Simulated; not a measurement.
# Si7Ge: symmetry broken, then relaxed

Aim: for Si7Ge, break the symmetry and see whether a relaxation comes back.

Computed with an electronic-structure code (DFT r2SCAN, scalar-relativistic, plane waves, PAW, unless a step's input says otherwise).

1 further run of the same task is left out (set aside as unsound or not needed).

**1. The starting structure**

The structure is cubic, space group P-43m (No. 215). The conventional cell has a = 5.468 Å, b = 5.468 Å, c = 5.468 Å, α = 90.00°, β = 90.00°, γ = 90.00°. Si (site symmetry 3m) is surrounded by 3 Si at 2.36 Å and 1 Ge at 2.39 Å. Si (site symmetry -42m) is surrounded by 4 Si at 2.36 Å. Ge (site symmetry -43m) has 4 Si at 2.39 Å as nearest neighbours.

As a file:

```cif
data_structure
_symmetry_space_group_name_H-M 'P-43m'
_symmetry_Int_Tables_number 215
_cell_length_a 5.4680
_cell_length_b 5.4680
_cell_length_c 5.4680
_cell_angle_alpha 90.000
_cell_angle_beta 90.000
_cell_angle_gamma 90.000
_cell_volume 163.49
loop_
_atom_site_label
_atom_site_type_symbol
_atom_site_symmetry_multiplicity
_atom_site_Wyckoff_symbol
_atom_site_fract_x
_atom_site_fract_y
_atom_site_fract_z
_atom_site_occupancy
Si1 Si 4 e 0.25243 0.25243 0.25243 1
Si2 Si 3 c 0.00000 0.50000 0.50000 1
Ge1 Ge 1 a 0.00000 0.00000 0.00000 1
```

It goes back to an entry of the Materials Project, which need not be the stable form.

It is the result of an earlier relaxation at this level (volume 20.44 Å³/atom; gap on the mesh: 0.59 eV).

**2. The reference: the undisturbed cell on the scan's mesh**

The input, input.yaml:

```yaml
crystal:
  lattice:
    - [5.4679684304, 0.0, 0.0]
    - [0.0, 5.4679684304, 0.0]
    - [0.0, 0.0, 5.4679684304]
  atoms:
    - { symbol: Si, position: [0.2524307582, 0.2524307582, 0.2524307582] }
    - { symbol: Si, position: [0.0, 0.5, 0.5] }
    - { symbol: Si, position: [0.5, 0.5, 0.0] }
    - { symbol: Si, position: [0.5, 0.0, 0.5] }
    - { symbol: Si, position: [0.7475692418, 0.2524307582, 0.7475692418] }
    - { symbol: Si, position: [0.7475692418, 0.7475692418, 0.2524307582] }
    - { symbol: Si, position: [0.2524307582, 0.7475692418, 0.7475692418] }
    - { symbol: Ge, position: [0.0, 0.0, 0.0] }
basis:
  ecutwfc: 500
kpoints:
  mp_grid: { grid: [6, 6, 6] }
hamiltonian:
  xc: r2scan
scf:
  occupations: { method: gaussian, width: 0.05 }
output:
  forces: true
  stress: true
  eigenvalues: true
```

On the command line:

```bash
> dft run input.yaml --threads 2 --pin off --max-ram 5120MiB --backend cpu --events-out ev --progress --plain --runs-dir out
```

The program printed, shortened:

```text
Warning: RAYON_NUM_THREADS=2 ignored (pool sized by the plan → 2); use --threads N
[...]
Pseudopotentials: kind: paw
Pseudopotential: Si, paw, valence charge 4, recommended cutoff 500 eV (meta_gga), Si.paw
Pseudopotential: Ge, paw, valence charge 14, recommended cutoff 500 eV (meta_gga), Ge.paw
Functional definition: r2SCAN
[...]
Crystal: 8 atoms, lattice volume = 163.485 Å³
Basis set: ecut = 500 eV, 4139 PW (Γ), exchange–correlation on 160×160×160 points (64 copies of the dense FFT grid, shifted against one another)
Bands: 29, of which v1, the nominal top of the filled ones, is band 21 counted from 1 (20 counted from 0)
Symmetry: 24 space group operations
[...]
E sigma→0 (E₀):  -8776.340273 eV
Fermi energy:    6.706494 eV
[...]
--- Forces (eV/Å), atoms counted from 1 ---
  atom   1  Si     0.00133954     0.00133954     0.00133954
  atom   2  Si    -0.00000000     0.00000000     0.00000000
  atom   3  Si    -0.00000000     0.00000000     0.00000000
  atom   4  Si    -0.00000000     0.00000000    -0.00000000
  atom   5  Si    -0.00133954     0.00133954    -0.00133954
  atom   6  Si    -0.00133954    -0.00133954     0.00133954
  atom   7  Si     0.00133954    -0.00133954    -0.00133954
  atom   8  Ge    -0.00000000     0.00000000    -0.00000000
[...]
--- Stress (GPa, compression-positive) ---
        0.027934       0.000000       0.000000
       -0.000000       0.027934      -0.000000
        0.000000       0.000000       0.027934
  P = ⅓ Tr σ = 0.0279 GPa (0.279 kbar)
--- Band table (eV; the first three rows and the last of 20) ---
[... band rows left out ...]
[...]
```

Wall time 8.9 s (2 threads of Arm Neoverse V2, shared host); peak memory 0.61 GiB.

The reference gives a free energy of -8776.3403 eV, pressure 0.03 GPa, largest force 0.002 eV/Å and gap on the mesh 0.59 eV.

**3. Breaking the symmetry**

Cell sheared at random, sigma 0.06, atoms nudged by 0.01 Å. Displacements in the unstrained cell, with the mean shift removed:

```
atom  ux (Å)  uy (Å)  uz (Å)
 Si1  -0.021  -0.001   0.011
 Si2   0.006   0.001   0.011
 Si3  -0.001  -0.008  -0.015
 Si4   0.007   0.000  -0.001
 Si5   0.020   0.001  -0.001
 Si6  -0.011   0.001   0.005
 Si7   0.002   0.000  -0.006
 Ge8  -0.001   0.006  -0.003
```

Strain (xx, yy, zz, yz, xz, xy; engineering shear): (0.0137, -0.0205, 0.0068, -0.0451, 0.0028, -0.1302).

**4. Single point of the disturbed structure**

The input, input.yaml:

```yaml
crystal:
  lattice:
    - [5.5430870382, -0.3559336543, 0.0075659783]
    - [-0.3559336543, 5.3558464053, -0.1234242002]
    - [0.0075659783, -0.1234242002, 5.5049718477]
  atoms:
    - { symbol: Si, position: [0.2486455499, 0.2522458655, 0.2543686374] }
    - { symbol: Si, position: [0.0010397943, 0.5002628656, 0.5020599302] }
    - { symbol: Si, position: [0.4997927045, 0.4986271147, -0.0027506024] }
    - { symbol: Si, position: [0.5012199797, -1.19085e-05, 0.4998289425] }
    - { symbol: Si, position: [0.7512467402, 0.2525833694, 0.7473335938] }
    - { symbol: Si, position: [0.7454938139, 0.7477428574, 0.2533614635] }
    - { symbol: Si, position: [0.2527918535, 0.7475292307, 0.7464161044] }
    - { symbol: Ge, position: [-0.000230436, 0.0010206052, -0.0006180695] }
basis:
  ecutwfc: 500
kpoints:
  mp_grid: { grid: [6, 6, 6] }
hamiltonian:
  xc: r2scan
scf:
  occupations: { method: gaussian, width: 0.05 }
output:
  forces: true
  stress: true
  eigenvalues: true
```

On the command line:

```bash
> dft run input.yaml --threads 2 --pin off --max-ram 5120MiB --backend cpu --events-out ev --progress --plain --runs-dir out
```

The program printed, shortened:

```text
Warning: RAYON_NUM_THREADS=2 ignored (pool sized by the plan → 2); use --threads N
[...]
[... 4 set-up lines as earlier in the session ...]
[...]
Crystal: 8 atoms, lattice volume = 162.650 Å³
[...]
  atom   5  Si     0.18820478     0.16948224     1.30405982
  atom   6  Si     0.48364242     0.12828552     1.05560965
  atom   7  Si     0.57662652     0.35208400     1.41809851
  atom   8  Ge    -0.51803869    -0.44361163    -1.24309369
[...]
--- Stress (GPa, compression-positive) ---
        1.216716      13.876922       1.052512
       13.876922       4.474444       5.088824
        1.052512       5.088825       1.211585
  P = ⅓ Tr σ = 2.3009 GPa (23.009 kbar)
--- Band table (eV; the first three rows and the last of 112) ---
[... band rows left out ...]
[...]
```

Run time: 48 s. Hardware: 2 threads of Arm Neoverse V2, shared host; peak memory 0.97 GiB.

[end of part 1 of 4]
